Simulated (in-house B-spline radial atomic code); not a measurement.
**Tm: ionisation energy by several methods**

Aim: the ionisation energy of Tm by several methods, each as the difference of two self-consistent energies (Tm and the next ion, [Xe] 4f13 6s1).

Program: in-house B-spline radial atomic code version 1. Level of theory: non-relativistic, several functionals, spin-polarised; spherical all-electron atom at the radial basis limit. These are calculated values, not measurements, unless marked.

## Step 1: The atom as given

```
element       : thulium (Z = 69)
charge        : 0
electrons     : 69
configuration : [Xe] 4f13 6s2
nucleus       : point
```

Outer shells as boxes (Hund's rule):

[Xe] 4f13 6s2
```
[Xe] core
4f [↑↓][↑↓][↑↓][↑↓][↑↓][↑↓][↑ ]
6s [↑↓]
```

Where spins are not typed, each open shell is filled with up spins first.

## Step 2: LDA (VWN5)

Input settings:

```ini
Z = 69
electrons = 69.0
configuration = [Xe] 4f13 6s2
hamiltonian = nr
method = lda,vwn
spin_polarised = True
```

## Step 3: TPSS

Input settings:

```ini
Z = 69
electrons = 69.0
configuration = [Xe] 4f13 6s2
hamiltonian = nr
method = tpss,tpss
spin_polarised = True
```

## Step 4: AM05

Input settings:

```ini
Z = 69
electrons = 69.0
configuration = [Xe] 4f13 6s2
hamiltonian = nr
method = am05
spin_polarised = True
```

## Step 5: BLYP

Input settings:

```ini
Z = 69
electrons = 69.0
configuration = [Xe] 4f13 6s2
hamiltonian = nr
method = b88,lyp
spin_polarised = True
```

## Step 6: LDA (PW92)

Input settings:

```ini
Z = 69
electrons = 69.0
configuration = [Xe] 4f13 6s2
hamiltonian = nr
method = lda,pw
spin_polarised = True
```

## Step 7: Hartree-Fock

Input settings:

```ini
Z = 69
electrons = 69.0
configuration = [Xe] 4f13 6s2
hamiltonian = nr
method = hf
spin_polarised = True
```

**Question.** The tabulated ionisation energy is 6.1844 ± 9e-06 eV (measured; NIST Atomic Spectra Database). What does each method give, and which comes nearest?

**Answer**, as computed:

| method | rung | total energy (hartree) | ΔSCF (eV) | −ε highest (eV) | ΔSCF less tabulated (eV) |
| --- | --- | --- | --- | --- | --- |
| LDA (VWN5) | LDA | -12936.7935 | 5.944 | 3.690 (6s down) | -0.240 |
| LDA (PW92) | LDA | -12936.7644 | 5.950 | 3.691 (6s down) | -0.234 |
| AM05 | GGA | -12936.9465 | 5.666 | 3.521 (6s down) | -0.518 |
| BLYP | GGA | -12944.6829 | 5.768 | 3.427 (6s down) | -0.416 |
| TPSS | meta-GGA | -12943.7986 | 5.646 | 3.559 (6s down) | -0.538 |
| Hartree-Fock | Hartree-Fock | -12940.1751 | 4.732 | 4.913 (6s down) | -1.453 |

**Reading.** Against the tabulated ionisation energy, 6.1844 ± 9e-06 eV (measured; NIST Atomic Spectra Database), the best here is LDA (PW92) (-0.234 eV) and the worst Hartree-Fock (-1.453 eV, or 23 %). Mean absolute error by rung (exchange-only levels left out): LDA 0.24 eV, GGA 0.47 eV, meta-GGA 0.54 eV, Hartree-Fock 1.45 eV. These runs lack relativity altogether, which can outweigh the gaps between the methods, so the nearest may be so by luck. These runs leave out relativity, which matters at this nuclear charge. Open shells are averaged (over orientations, and over spins where the run is restricted), while tables refer to the lowest levels. For the semilocal functionals minus the highest level recovers only 59 to 63 % of their own ΔSCF value, a mark of self-interaction.

Members of this set that are not shown: 12 used exact exchange with fractional occupations of an open shell, which is unsound here.

**Sources of the measured values.**

From NIST Atomic Spectra Database: ionisation energy of Tm 6.1844 eV.

Timing: 6 timed runs behind this took 0.61 to 1.1 s of wall time each (median 0.83 s), on one thread (processor not recorded).
